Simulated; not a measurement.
# Cr3SnN (Pm-3m): relaxation of cell and atoms with LDA

Aim: the relaxation of cell and atoms of Cr3SnN with LDA.

Everything below comes from runs of the program. Logs are shortened: lines on timing, memory, paths and dates and some standing lists are left out, and cuts for length are marked.

## 1. The crystal as given

It takes space group Pm-3m (No. 221, cubic). Conventional cell: a = 3.937 Å, b = 3.937 Å, c = 3.937 Å, α = 90.00°, β = 90.00°, γ = 90.00°. Around Sn (site symmetry m-3m) lie 12 Cr at 2.78 Å. Cr (site symmetry 4/mmm) has 2 N at 1.97 Å as nearest neighbours. N (site symmetry m-3m) is surrounded by 6 Cr at 1.97 Å.

The cell comes from a database or a generator and needn't be the stable form of this composition.

## 2. Relaxation of cell and atoms, LDA, collinear spin, ferromagnetic start

File input.yaml:

```yaml
crystal:
  lattice:
    - [3.936886, 0.0, 0.0]
    - [0.0, 3.936886, 0.0]
    - [0.0, 0.0, 3.936886]
  atoms:
    - { symbol: Sn, position: [0.0, 0.0, 0.0] }
    - { symbol: Cr, position: [0.5, 0.5, 0.0], spin: 3.0 }
    - { symbol: Cr, position: [0.0, 0.5, 0.5], spin: 3.0 }
    - { symbol: Cr, position: [0.5, 0.0, 0.5], spin: 3.0 }
    - { symbol: "N", position: [0.5, 0.5, 0.5] }
hamiltonian:
  xc: lda
  pseudopotentials: { kind: paw }
magnetization:
  spin_polarized: true
kpoints:
  mp_grid: { grid: [7, 7, 7] }
scf:
  occupations: { method: fermi_dirac, width: 0.05 }
output:
  forces: true
  stress: true
  eigenvalues: true
relax:
  f_tol: 0.01
  max_steps: 40
  cell: { stress_tol: 0.05 }
```

Potentials or basis: built-in PAW.

Started as:

```
> dft run input.yaml --threads 2 --pin off --max-ram 5632MiB --backend cpu --events-out ev --progress --plain --runs-dir out
```

What it wrote:

```text
Warning: RAYON_NUM_THREADS=2 ignored (pool sized by the plan → 2); use --threads N
Engine: dft, x86_64-unknown-linux-gnu
Pseudopotentials: kind: paw
Pseudopotential: Sn, paw, valence charge 14, recommended cutoff 420 eV (normal), Sn.paw
Pseudopotential: Cr, paw, valence charge 14, recommended cutoff 420 eV (normal), Cr.paw
Pseudopotential: N, paw, valence charge 5, recommended cutoff 420 eV (normal), N.paw
Functional definition: SPW92
  exchange = slater_x
  correlation = pw_c
Crystal: 5 atoms, lattice volume = 61.018 Å³
Basis set: ecut = 420 eV, 1213 PW (Γ)
Bands: 42, of which v1, the nominal top of the filled ones, is band 31 counted from 1 (30 counted from 0)
Symmetry: 48 space group operations
Space group: Pm-3m (ITA 221), of the structure as read, at distance tolerance 3.9e-5 Å
Magnetic group: BNS 221.92 (UNI 1594), of the structure as read, at distance tolerance 3.9e-5 Å
k-points: 20 of 343
Non-local potential: Sn, projectors of the file, l = 0: 2, l = 1: 2, l = 2: 2, l = 3: 2
Non-local potential: Cr, projectors of the file, l = 0: 3, l = 1: 2, l = 2: 3, l = 3: 1
Non-local potential: N, projectors of the file, l = 0: 2, l = 1: 2, l = 2: 1
PAW form: soft (Blöchl's): semilocal exchange-correlation on the pseudo side does not see the compensation charge
PAW frozen core: Sn, regenerated for the run's functional, and the local potential with it (the file was generated under x = pbe(κ = 0.804, μ = 0.2195149727645171), c = pbe(β = 0.06672455060314922))
PAW frozen core: Cr, regenerated for the run's functional, and the local potential with it (the file was generated under x = pbe(κ = 0.804, μ = 0.2195149727645171), c = pbe(β = 0.06672455060314922))
PAW frozen core: N, regenerated for the run's functional, and the local potential with it (the file was generated under x = pbe(κ = 0.804, μ = 0.2195149727645171), c = pbe(β = 0.06672455060314922))
PAW one-centre angular grid: Sn, 590 points (default); XC on 64 Gauss nodes
PAW one-centre angular grid: Cr, 590 points (default); XC on 64 Gauss nodes
PAW one-centre angular grid: N, 110 points (default); XC on 64 Gauss nodes
Initial density: superposition of atomic densities (chi_scale 0.1, normalization cell, long waves kept (reshape's long-wave potential 0.02 eV rms))
Starting moments: Σ|m| = 9 μB on 3 of 5 sites
Initial wavefunctions: pseudopotential atomic-orbital guess
Functional: x = slater, c = lda
SCF iter   1: F=—  HF=-16225.837420 eV  |F-HF|=—  |Δ(HF+E_count)|=         —  Δρ=1.05e-1 (↑1.05e-1 ↓4.08e-2)  dr2=1.03e1  dr2_m=1.29e0  M=6.131 μB ∫|m|=6.464 μB  β_m=0.30  ethr=3.10e-3  ⟨swp⟩=6.1  Hψ=5618  notcnv=0
Mixer restart at iter 1: flushing history
preconditioner: auto → Kerker (q_TF=auto, 2.728 Å⁻¹)  [metal: Δε(μ)=0.013 eV  Ē_g=13.012 eV  σ=0.050 eV  W_gap=0.06  n_scr=18 (ndim 8)  ℏωp=28.9 eV  f_vac=0.000  D(μ)=5.00/eV (n_scr^D=56)]
spin=Collinear: Kerker preconditioning applied to the charge; magnetization (m = ρ↑ − ρ↓) channel mixes plain (no charge-response kernel on spin).
SCF iter   2: F=—  HF=-16223.401600 eV  |F-HF|=—  |Δ(HF+E_count)|=    2.44e0  Δρ=5.68e-2 (↑5.68e-2 ↓2.49e-2)  dr2=2.51e0  dr2_m=5.71e-1  M=5.954 μB ∫|m|=6.364 μB  β_m=0.44  ethr=3.10e-3  ⟨swp⟩=2.5  Hψ=3221  notcnv=0  defer=72
SCF iter   3: F=—  HF=-16222.837728 eV  |F-HF|=—  |Δ(HF+E_count)|=   5.64e-1  Δρ=2.39e-2 (↑2.39e-2 ↓2.00e-2)  dr2=1.76e-1  dr2_m=2.16e-1  M=5.404 μB ∫|m|=5.875 μB  β_m=0.72  ethr=3.10e-3  ⟨swp⟩=2.0  Hψ=2480  notcnv=0  defer=72
SCF iter   4: F=—  HF=-16224.187245 eV  |F-HF|=—  |Δ(HF+E_count)|=         —  Δρ=7.65e-2 (↑7.65e-2 ↓6.88e-2)  dr2=5.72e-2  dr2_m=2.92e0  M=1.952 μB ∫|m|=2.242 μB  β_m=1.00  ethr=2.89e-4  ⟨swp⟩=2.8  Hψ=3187  notcnv=0  defer=74
Mixer restart at iter 4: flushing history
SCF iter   5: F=—  HF=-16223.644869 eV  |F-HF|=—  |Δ(HF+E_count)|=   5.42e-1  Δρ=2.22e-2 (↑1.44e-2 ↓2.22e-2)  dr2=4.49e-2  dr2_m=1.80e-1  M=1.314 μB ∫|m|=1.489 μB  β_m=0.72  ethr=8.20e-5  ⟨swp⟩=2.5  Hψ=3529  notcnv=0  defer=74
SCF iter   6: F=—  HF=-16223.646232 eV  |F-HF|=—  |Δ(HF+E_count)|=   1.36e-3  Δρ=1.99e-2 (↑1.99e-2 ↓1.37e-2)  dr2=2.07e-2  dr2_m=1.55e-1  M=0.877 μB ∫|m|=1.006 μB  β_m=0.86  ethr=7.37e-5  ⟨swp⟩=2.2  Hψ=3454  notcnv=0  defer=62
[... 146 lines left out ...]
SCF iter   3: F=—  HF=-16223.864935 eV  |F-HF|=—  |Δ(HF+E_count)|=  7.28e-12  Δρ=4.51e-7 (↑4.08e-7 ↓4.51e-7)  dr2=9.47e-11  dr2_m=8.36e-12  M=0.000 μB ∫|m|=0.000 μB  β_m=0.67  ethr=1.00e-12  ⟨swp⟩=2.4  Hψ=2053  notcnv=0
SCF iter   4: F=—  HF=-16223.864935 eV  |F-HF|=—  |Δ(HF+E_count)|=  4.37e-11  Δρ=3.58e-7 (↑3.58e-7 ↓2.48e-7)  dr2=1.25e-11  dr2_m=4.02e-11  M=0.000 μB ∫|m|=0.000 μB  β_m=0.84  ethr=1.00e-12  ⟨swp⟩=1.0  Hψ=1680  notcnv=0
SCF iter   5: F=-16223.864935 eV  HF=-16223.864935 eV  |F-HF|=2.91e-11  |Δ(HF+E_count)|=  1.82e-11  Δρ=1.51e-7 (↑1.51e-7 ↓7.14e-8)  dr2=2.84e-11  dr2_m=1.10e-12  M=0.000 μB ∫|m|=0.000 μB  ethr=1.00e-12  ⟨swp⟩=2.5  Hψ=4816  notcnv=0
the starting moments were not kept: the SCF closed with an absolute magnetisation of 3.6e-4 μB, where they sum to 9 μB in size (3 sites). That is at most 0.1 of that sum.
SCF 7 converged in 5 iterations: F = -16223.864935 eV  dr2 = 2.84e-11
relax step   7: F+E_penalty+E_count = -16223.86493508 eV  Δ(F+E_penalty+E_count) = +9.503e-5 eV  max|allowed force component| = 7.698e-30 eV/Å  Δτ_max = 0.0000 Å  P = -0.001 GPa  Ω = 56.640 Å³  stress off target by 7.04e-4 GPa  SCF on the basis re-selected at this cell (its energy is not comparable with the rows above)  (5 SCF iters)
basis re-selected at this cell: Δ(F+E_penalty+E_count) = +9.503e-5 eV, ΔP = -0.001 GPa vs the last step (what re-selecting the basis moved, of the pressure what is left beyond the Pulay correction that the steps carried, after the strain that the cell walked since its last selection, with what the two solves' SCF thresholds leave and, on support functions, any second-order correction that the steps lacked; it is no measure of the basis error at this ecutwfc). This SCF's stress stands 7.04e-4 GPa from its target on what of the cell is left free (relax.cell.stress_tol is 5.00e-2 GPa) and its largest allowed force component is 7.70e-30 eV/Å (relax.f_tol is 1.00e-2 eV/Å): within both
SCF converged after 5 iterations
Magnetization: 0.0003 μB (30.5002 up, 30.4998 down)
Absolute magnetization: 0.0004 μB (∫|ρ↑−ρ↓|, with the PAW one-centre terms)
Spin contamination: 0.0000 ħ² per cell (⟨S²⟩ above its minimum at these occupations)
Per-site moments (μB) at R_I (Å): [(-4.70399463274886e-6, 1.1201693250715496), (9.380863754004706e-5, 0.7920793258352509), (9.380863754030121e-5, 0.7920793258352509), (9.380863754041564e-5, 0.7920793258352509), (-8.087479193930266e-6, 0.7920793258352509)]
Free energy (F): -16223.864935 eV
Harris-Foulkes:  -16223.864935 eV  (|F-HF|=2.91e-11)
Internal energy: -16223.814379 eV  (E = F + TS)
E sigma→0 (E₀):  -16223.839657 eV
Entropy (-TS):   -0.050556 eV (-10.111 meV/atom)
Fermi energy:    18.890482 eV
--- Per-component energies (eV) ---
  E_band       = -385.176014
  E_kinetic    = 1366.126365
  E_local      = -4407.389469  (includes V_loc(G=0)·N_el)
  E_nonlocal   = 274.422477
  E_hartree    = 2102.207843
  E_xc         = -859.101342
  E_vxc        = -714.588684  (∫ρ·V_xc dr)
  E_paw        = -7543.774494  (= ΣΔE_a)
  E_vpaw       = -1108.163917  (= ΣTr[D̂ρ^β])
  E_aug_tail   = 0.001201  (compensation charges beyond the density's cutoff)
  E_ewald      = -7157.907276
  E_core_change = 1.600317  (= ΣΔE_core)
  E_smearing   = -0.050556  (= −TS)
  E_closure    = -0.000000  (closes the sum)
  Σ components = -16223.864935   (vs F -16223.864935, Δ=0.00e0)
--- Forces (eV/Å), atoms counted from 1 ---
  atom   1  Sn    -0.00000000    -0.00000000    -0.00000000
  atom   2  Cr    -0.00000000     0.00000000    -0.00000000
  atom   3  Cr     0.00000000     0.00000000     0.00000000
  atom   4  Cr     0.00000000    -0.00000000    -0.00000000
  atom   5  N      0.00000000    -0.00000000     0.00000000
  max |Σ_I F_I| component: 8.02e-30 eV/Å
--- Stress (GPa, compression-positive) ---
       -0.000704       0.000000      -0.000000
        0.000000      -0.000704      -0.000000
       -0.000000      -0.000000      -0.000704
  P = ⅓ Tr σ = -0.0007 GPa (-0.007 kbar)
--- Band table (eV; the first three rows and the last of 40) ---
  k-point 0 ↑: bands = ["-52.2253", "-52.1240", "-52.1240", "-24.1578", "-24.1578", "-24.1578", "-23.8386", "-23.8386", "-23.8386", "-23.7642", "-23.7642", "-23.7642", "-2.5630", "-2.5630", "-2.5449", "-2.5449", "-2.5449", "1.5584", "8.2853", "13.9833", "13.9833", "13.9833", "15.9117", "15.9117", "15.9117", "15.9456", "15.9456", "18.8135", "18.8135", "18.8135", "19.3153", "19.3153", "19.8086", "19.8086", "19.8086", "20.4714", "20.6615", "20.6615", "20.6615", "22.4634", "26.4210", "26.4210"]
  k-point 1 ↑: bands = ["-52.2208", "-52.1284", "-52.1239", "-24.1483", "-24.1483", "-24.1425", "-23.8421", "-23.8421", "-23.8399", "-23.7841", "-23.7706", "-23.7706", "-2.5598", "-2.5513", "-2.5443", "-2.5427", "-2.5427", "1.6793", "8.4289", "13.4263", "13.8698", "13.8698", "15.6771", "15.8891", "15.8891", "15.9612", "16.1168", "18.4832", "18.5561", "18.5561", "18.7261", "19.3107", "20.3111", "20.3111", "20.3199", "20.5806", "20.6620", "20.8158", "20.8158", "22.6755", "26.3876", "26.8274"]
  k-point 2 ↑: bands = ["-52.2088", "-52.1403", "-52.1238", "-24.1247", "-24.1247", "-24.1001", "-23.8534", "-23.8534", "-23.8429", "-23.8369", "-23.7837", "-23.7837", "-2.5525", "-2.5428", "-2.5376", "-2.5376", "-2.5249", "1.9722", "8.7674", "12.5301", "13.6505", "13.6505", "14.5784", "15.7552", "15.7552", "16.0838", "16.5801", "18.0354", "18.5194", "18.5312", "18.5312", "19.2722", "19.9157", "20.2786", "20.2786", "20.6629", "21.3470", "21.9584", "21.9584", "22.7852", "26.2941", "27.5167"]
  k-point 19 ↓: bands = ["-52.1604", "-52.1554", "-52.1554", "-24.4084", "-24.0236", "-24.0212", "-24.0212", "-23.8401", "-23.8401", "-23.7276", "-23.7276", "-23.7257", "-2.5660", "-2.5660", "-2.5660", "-2.4757", "-2.4757", "3.6032", "10.4334", "10.9303", "10.9303", "10.9551", "15.1964", "15.4168", "15.4168", "17.6251", "17.6251", "17.7386", "17.7580", "17.7580", "17.8910", "19.2545", "19.2545", "20.4303", "20.4303", "20.4309", "21.4033", "22.3904", "22.3904", "22.4756", "26.8480", "27.9635"]
--- Relaxed structure (5 steps of the walk, 5 accepted, 2 SCFs on fresh bases) ---
  F+E_penalty+E_count = -16223.86493508 eV   max|allowed force component| = 7.698e-30 eV/Å   (the final SCF, on the basis selected at the relaxed cell)
  cell:  # Å, volume = 56.6401 Å³
    - [3.840384610110307, 3.85687533133798e-34, 4.81482486096809e-34]
    - [3.214898683208901e-34, 3.840384610110307, -1.6049416203226962e-35]
    - [4.81482486096809e-34, -1.6049416203226962e-35, 3.840384610110307]
  atoms:
    - { symbol: Sn, position: [2.038338956587047e-36, -9.631151570091058e-36, -1.528754217473666e-36] }
    - { symbol: Cr, position: [0.5, 0.5, 1.0191694783159141e-36] }
    - { symbol: Cr, position: [2.0383389566296686e-36, 0.5, 0.5] }
    - { symbol: Cr, position: [0.5, 3.108466908859237e-36, 0.5] }
    - { symbol: N, position: [0.5, 0.5, 0.5] }
```

It took 57 s on 2 threads of Intel Xeon Platinum 8259CL at 2.50GHz (Skylake/Cascade Lake), shared host; peak memory 0.48 GiB.

What came out:

* Free energy: -16223.8649 eV
* Relaxed volume: 11.33 Å³/atom
* Relaxed cell: a = 3.840 Å, b = 3.840 Å, c = 3.840 Å, α = 90.00°, β = 90.00°, γ = 90.00°
* Space group after relaxing (to 0.05 Å): Pm-3m (No. 221)
* Energy gained by relaxing: 48.5 meV/atom
* Ionic steps: 7
* Pressure after relaxing: 0.0 GPa
* Band gap on the k mesh: none (metal or under the smearing width)
* Net moment: 0.00 μB per cell
* Absolute moment: 0.00 μB per cell

The path:
| step | energy change (eV) | largest force (eV/Å) | volume (Å³) |
| --- | --- | --- | --- |
| 1 | 0.0000 | 0.0000 | 61.02 |
| 2 | -0.2470 | 0.0000 | 56.99 |
| 3 | -0.2492 | 0.0000 | 56.64 |
| 4 | -0.2491 | 0.0000 | 56.68 |
| 5 | -0.2426 | 0.0000 | 56.68 |
| 6 | -0.2427 | 0.0000 | 56.64 |
| 7 | -0.2426 | 0.0000 | 56.64 |

Final structure:
```xyz
5
Lattice="3.8404 0.0000 0.0000 0.0000 3.8404 0.0000 0.0000 0.0000 3.8404" Properties=species:S:1:pos:R:3 pbc="T T T"
Sn    0.0000    0.0000    0.0000
Cr    1.9202    1.9202    0.0000
Cr    0.0000    1.9202    1.9202
Cr    1.9202    0.0000    1.9202
N     1.9202    1.9202    1.9202
```

Levels at points of the mesh, in eV from the Fermi level:
Spin up:
| k point | band 26 | band 27 | band 28 | band 29 | band 30 | band 31 | band 32 | band 33 | band 34 | band 35 |
| --- | --- | --- | --- | --- | --- | --- | --- | --- | --- | --- |
| (0.00, 0.00, 0.00) | -2.94 | -2.94 | -0.08 | -0.08 | -0.08 | 0.42 | 0.42 | 0.92 | 0.92 | 0.92 |
Spin down:
| k point | band 27 | band 28 | band 29 | band 30 | band 31 | band 32 | band 33 | band 34 |
| --- | --- | --- | --- | --- | --- | --- | --- | --- |
| (0.00, 0.00, 0.00) | -2.94 | -0.08 | -0.08 | -0.08 | 0.42 | 0.42 | 0.92 | 0.92 |

Caveat: the starting moments collapsed, and a magnetic state may lie lower; the plane-wave basis is chosen anew once the cell has moved, so the energies of steps on either side of that aren't comparable; the pressure holds a Pulay correction of +0.3 GPa for the finite cutoff; the PAW data sets come from PBE, with cores solved anew for the run's functional, which leaves a small shift of forces and pressure; the starting moments weren't kept. 
